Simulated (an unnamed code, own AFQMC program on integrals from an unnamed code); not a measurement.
# The palladium atom (singlet): AFQMC on the coupled-cluster ladder, def2-SVP, part 2 of 2

unnamed code, Gaussian basis, and an in-house AFQMC program on its integrals; all values are calculated; def2-SVP, frozen cores. The steps go on from the part before.

## Step 10: B2PLYP (unrestricted)

Contents of in.yaml:

```yaml
crystal:
  periodic: [false, false, false]
  atoms:
    - {symbol: Pd, position_ang: [0.000000, 0.000000, 0.000000]}
basis:
  gaussian: {orbitals: def2-SVP}
magnetization: {spin_polarized: true, initial_magnetization: 0}
hamiltonian: {xc: {name: B2PLYP}}
correlation: {electrons: outside_noble_gas}
```

Launch:

```
dft run in.yaml --threads 1 --pin off --events-out ev --progress --plain --max-ram 5632MiB --backend cpu
```

Standard output, cut to the lines that bear on the results:

```text
Functional definition: B2PLYP
  name "B2PLYP"
  cite "Grimme, J. Chem. Phys. 124, 034108 (2006) doi:10.1063/1.2148954"
  cite "Becke, Phys. Rev. A 38, 3098 (1988) doi:10.1103/PhysRevA.38.3098"
  cite "Lee, Yang & Parr, Phys. Rev. B 37, 785 (1988) doi:10.1103/PhysRevB.37.785"
[...]
226 factors; integrals over basis functions are off by at most 7.3e-5 eV
[...]
mean field -3470.78348998 eV, -127.5489406754 hartree, gradient 3.9e-6 eV, S^2 0.000000; 6 other end points of the search recorded, 0 dependent functions left out
4 core orbitals not correlated: weight in the atoms' cores, before any rotation towards them, 1.000 or more for the frozen orbitals, at most 0.000 for the correlated occupied ones
reference -3470.78357622 eV, -127.5489438445 hartree; 5, 5 occupied and 22, 22 virtual orbitals, 226 factors
second order -7.18218640 eV of doubles, -0.00000000 eV of singles
Total energy: -3472.72276655 eV, -127.6202077745 hartree
```

It took 3.6 s on 1 thread of AMD EPYC 7R13 (Zen 3), shared host; peak memory 1.5 GiB.

From the report: ⟨S²⟩ of the determinant 0.000 (pure singlet: 0.00).

## Step 11: Phaseless AFQMC, CISD trial on RHF

It reads the integrals that the CCSD(T) run on this determinant wrote.

Launch:

```
afqmc ham --method phaseless --trial cisd --walkers 4000 --populations 20 --least-time 60 --time-step 0.005 --steps-per-block 50 --equilibration-blocks 40 --max-blocks 4000 --target-error 0.00011 --factor-cut 1e-05 --seed 8463 --release-times 0.24,0.5,1,1.5 --release-step 0.02 --release-every 3 --taylor-order 6
```

Standard output:

```text
orbitals 27  electrons 5 5  factors 208 of 226
reference energy -127.00035120 Eh
CCSD correlation -0.21215546 Eh in 9 cycles, weight of the determinant in the CISD state 0.9422
energy of the start -127.212509 Eh
 block  time / (1/Eh)  mean weight  energy / Eh
     1     0.250  1.0001  -127.212141
     2     0.500  1.0000  -127.214277
     3     0.750  0.9999  -127.215937
     4     1.000  0.9998  -127.217432
     5     1.250  1.0002  -127.218491
     6     1.500  1.0003  -127.218979
     7     1.750  1.0000  -127.218981
     8     2.000  0.9998  -127.219434
     9     2.250  0.9997  -127.220141
    10     2.500  1.0000  -127.220034
    13     3.250  1.0002  -127.219965
    19     4.750  0.9998  -127.219997
    25     6.250  0.9999  -127.220387
    31     7.750  1.0000  -127.220339
    37     9.250  1.0000  -127.220717
    43    10.750  0.9999  -127.220539
    49    12.250  1.0001  -127.219628
    55    13.750  1.0000  -127.219861
    61    15.250  0.9999  -127.220013
    67    16.750  1.0000  -127.219722
    73    18.250  1.0000  -127.220391
    79    19.750  0.9998  -127.221364
    85    21.250  0.9996  -127.220359
    91    22.750  0.9996  -127.221987
    97    24.250  1.0003  -127.221559
   103    25.750  0.9999  -127.221151
   109    27.250  0.9997  -127.220483
   115    28.750  1.0001  -127.220759
   121    30.250  1.0001  -127.220151
   127    31.750  1.0002  -127.220837
   133    33.250  0.9999  -127.220516
   139    34.750  1.0001  -127.220663
   145    36.250  1.0003  -127.220408
   151    37.750  1.0002  -127.219355
   157    39.250  1.0001  -127.220488
   163    40.750  1.0001  -127.219848
   169    42.250  0.9999  -127.219756
   175    43.750  1.0004  -127.220318
   181    45.250  0.9996  -127.221156
   187    46.750  1.0008  -127.220691
   193    48.250  0.9997  -127.219881
   199    49.750  0.9993  -127.219398
   205    51.250  1.0002  -127.222294
   211    52.750  1.0003  -127.221129
   217    54.250  0.9996  -127.221071
   223    55.750  1.0001  -127.220597
   229    57.250  0.9993  -127.220266
   235    58.750  0.9999  -127.221347
   241    60.250  0.9999  -127.222445
   247    61.750  1.0003  -127.222149
   253    63.250  1.0003  -127.221808
   259    64.750  0.9995  -127.222490
   265    66.250  1.0005  -127.221454
error from the spread of 20 populations
released: time / (1/Eh)  energy / Eh  error  mean overlap
  0.24  -127.221354  0.000101  1.0010
  0.50  -127.221742  0.000087  1.0016
  1.00  -127.221934  0.000158  0.9997
  1.50  -127.221975  0.000145  0.9994
energy -127.220865 +/- 0.000109 Eh
```

Hardware: 1 × NVIDIA H100 80GB HBM3 with 2 threads of AMD EPYC 7R13 (Zen 3), shared host.

Energy -3461.8561 ± 0.0030 eV. Caveats: constraint bias not in the error.

## Step 12: Phaseless AFQMC, single-determinant trial on RHF

It reads the integrals that the CCSD(T) run on this determinant wrote.

Launch:

```
afqmc ham --method phaseless --trial hf --walkers 4000 --populations 20 --least-time 40 --time-step 0.005 --steps-per-block 20 --equilibration-blocks 160 --max-blocks 4000 --target-error 0.00057 --factor-cut 1e-05 --seed 4074 --taylor-order 6
```

Standard output:

```text
orbitals 27  electrons 5 5  factors 208 of 226
reference energy -127.00035120 Eh
CCSD correlation -0.21215546 Eh in 9 cycles, weight of the determinant in the CISD state 0.9422
energy of the start -127.000351 Eh
 block  time / (1/Eh)  mean weight  energy / Eh
     1     0.100  1.0014  -127.083466
     2     0.200  1.0022  -127.128330
     3     0.300  1.0019  -127.155681
     4     0.400  1.0013  -127.173994
     5     0.500  1.0012  -127.184200
     6     0.600  1.0012  -127.192388
     7     0.700  1.0004  -127.198379
     8     0.800  1.0007  -127.203220
     9     0.900  1.0007  -127.207056
    10     1.000  1.0003  -127.210312
    18     1.800  0.9998  -127.219275
    35     3.500  0.9998  -127.219084
    52     5.200  1.0002  -127.226432
    69     6.900  1.0001  -127.220946
    86     8.600  0.9999  -127.221150
   103    10.300  1.0004  -127.226286
   120    12.000  0.9996  -127.220697
   137    13.700  1.0000  -127.227396
   154    15.400  1.0004  -127.226125
   171    17.100  0.9993  -127.223936
   188    18.800  0.9998  -127.231989
   205    20.500  1.0001  -127.238596
   222    22.200  1.0001  -127.229207
   239    23.900  0.9998  -127.226916
   256    25.600  1.0002  -127.232329
   273    27.300  1.0006  -127.230046
   290    29.000  1.0002  -127.232758
   307    30.700  1.0002  -127.230588
   324    32.400  1.0003  -127.232841
   341    34.100  1.0001  -127.235912
   358    35.800  1.0002  -127.234797
   375    37.500  0.9998  -127.226811
   392    39.200  1.0003  -127.232854
   409    40.900  1.0004  -127.235372
   426    42.600  1.0000  -127.227861
   443    44.300  1.0000  -127.232647
   460    46.000  1.0005  -127.246835
   477    47.700  1.0003  -127.233008
   494    49.400  1.0003  -127.228171
   511    51.100  0.9999  -127.234727
   528    52.800  1.0003  -127.237024
   545    54.500  0.9998  -127.237893
   562    56.200  1.0001  -127.234285
   579    57.900  0.9999  -127.241223
   596    59.600  0.9999  -127.237520
   613    61.300  1.0000  -127.237997
   630    63.000  0.9999  -127.230541
   647    64.700  0.9995  -127.234705
   664    66.400  1.0003  -127.233015
   681    68.100  0.9995  -127.227226
   698    69.800  1.0000  -127.232371
error from the spread of 20 populations
energy -127.233165 +/- 0.000564 Eh
```

Energy -3462.1908 ± 0.0153 eV. Caveats: constraint bias not in the error.

## Step 13: Free-projection AFQMC, CISD trial on RHF

It reads the integrals that the CCSD(T) run on this determinant wrote.

Launch:

```
afqmc ham --method free --trial cisd --walkers 4000 --time-step 0.03 --max-blocks 4000 --target-error 0.00023 --factor-cut 1e-05 --seed 8425 --times 0,0.21,0.42,0.81,1.2,1.8,2.4,3 --taylor-order 8
```

Standard output:

```text
orbitals 27  electrons 5 5  factors 208 of 226
reference energy -127.00035120 Eh
CCSD correlation -0.21215546 Eh in 9 cycles, weight of the determinant in the CISD state 0.9422
repeat  energy at the last time / Eh  error
    10  -127.219821  0.000144
    20  -127.219990  0.000108
    30  -127.219980  0.000082
time / (1/Eh)  energy / Eh  error  mean overlap
  0.00  -127.212489  0.000042  1.0615
  0.21  -127.216301  0.000043  1.0602
  0.42  -127.217839  0.000050  1.0601
  0.81  -127.219007  0.000048  1.0625
  1.20  -127.219516  0.000049  1.0652
  1.80  -127.219809  0.000066  1.0700
  2.40  -127.220051  0.000060  1.0755
  3.00  -127.219993  0.000081  1.0823
energy -127.219993 +/- 0.000081 Eh
```

Hardware: 1 × NVIDIA H100 80GB HBM3 with 2 threads of AMD EPYC 7R13 (Zen 3), shared host.

Energy -3461.8324 ± 0.0022 eV. Caveats: remainder of the start not in the error.

## Step 14: UHF

in.yaml: that of step 10 with these lines changed.

```diff
@@ -7,3 +7,3 @@
 magnetization: {spin_polarized: true, initial_magnetization: 0}
-hamiltonian: {xc: {name: B2PLYP}}
-correlation: {electrons: outside_noble_gas}
+hamiltonian: {xc: hf}
+output: {orbitals: {seedname: orbitals}}
```

Launch:

```
dft run in.yaml --threads 1 --pin off --events-out ev --progress --plain --max-ram 16896MiB --backend cuda --devices 0, --max-vram 18GiB
```

Standard output, cut to the lines that bear on the results:

```text
Functional definition: HF
  name "HF"
  cite "Fock, Z. Phys. 61, 126 (1930) doi:10.1007/BF01340294"
  parent pbe
[...]
226 factors; integrals over basis functions are off by at most 7.3e-5 eV
[...]
mean field -3455.85560992 eV, -127.0003512016 hartree, gradient 1.1e-5 eV, S^2 0.000000; 3 other end points of the search recorded, 0 dependent functions left out
reference -3455.85560992 eV, -127.0003512016 hartree; 9, 9 occupied and 22, 22 virtual orbitals, 226 factors
Total energy: -3455.85560992 eV, -127.0003512016 hartree
```

Wall time 1.4 s (1 × NVIDIA H100 80GB HBM3 with 1 thread of AMD EPYC 7R13 (Zen 3), shared host); peak host memory 1.5 GiB.

From the report: ⟨S²⟩ of the determinant 0.000 (pure singlet: 0.00).

## Step 15: All levels side by side

On the RHF determinant, counted from CCSDTQ (a yardstick, not exact):

```
                                                              level  energy (eV)  from CCSDTQ (kcal/mol)  statistical error (kcal/mol)
                                                                 HF   -3455.8556                 +138.08                                     
                                                                MP2   -3461.9243                   -1.87                                     
                                                               CCSD   -3461.6287                   +4.95                                     
                                                            CCSD(T)   -3461.8597                   -0.38                                     
                                                           CCSDT(Q)   -3461.8329                   +0.24                                     
                                                             CCSDTQ   -3461.8432                    0.00                                     
              Phaseless AFQMC, CISD trial, step 0.005, 4000 walkers   -3461.8561                   -0.30                          0.07
Phaseless AFQMC, single-determinant trial, step 0.005, 4000 walkers   -3462.1908                   -8.02                          0.35
         Free-projection AFQMC, CISD trial, step 0.03, 4000 walkers   -3461.8324                   +0.25                          0.05
```

The functionals' totals stand on their own zeros and serve differences with other points: PBE -3478.914 eV; r2SCAN -3479.368 eV; PBE0 -3478.299 eV; B3LYP -3479.886 eV; wB97M-V -3476.637 eV; B2PLYP -3472.723 eV.

## Step 16: Summary of results

The summary covers parts 1 to 2.

| quantity | value |
| --- | --- |
| CCSD(T) on RHF from CCSDTQ | -0.38 kcal/mol |
| Phaseless AFQMC, CISD trial on RHF from CCSDTQ | -0.30 ± 0.07 kcal/mol |
| Phaseless AFQMC, single-determinant trial on RHF from CCSDTQ | -8.02 ± 0.35 kcal/mol |
| Free-projection AFQMC, CISD trial on RHF from CCSDTQ | +0.25 ± 0.05 kcal/mol |

In words: On RHF the phaseless walk with the CISD trial lies -0.30 kcal/mol from CCSDTQ, 4 times its error bar. A single-determinant trial moves the result by -7.72 kcal/mol. Free projection has no constraint; at the last time it gives +0.25 ± 0.05 kcal/mol. Error bars are statistical and leave out the constraint, the time step and what remains of the start. Pd carries a core potential, and spin-orbit coupling is left out.
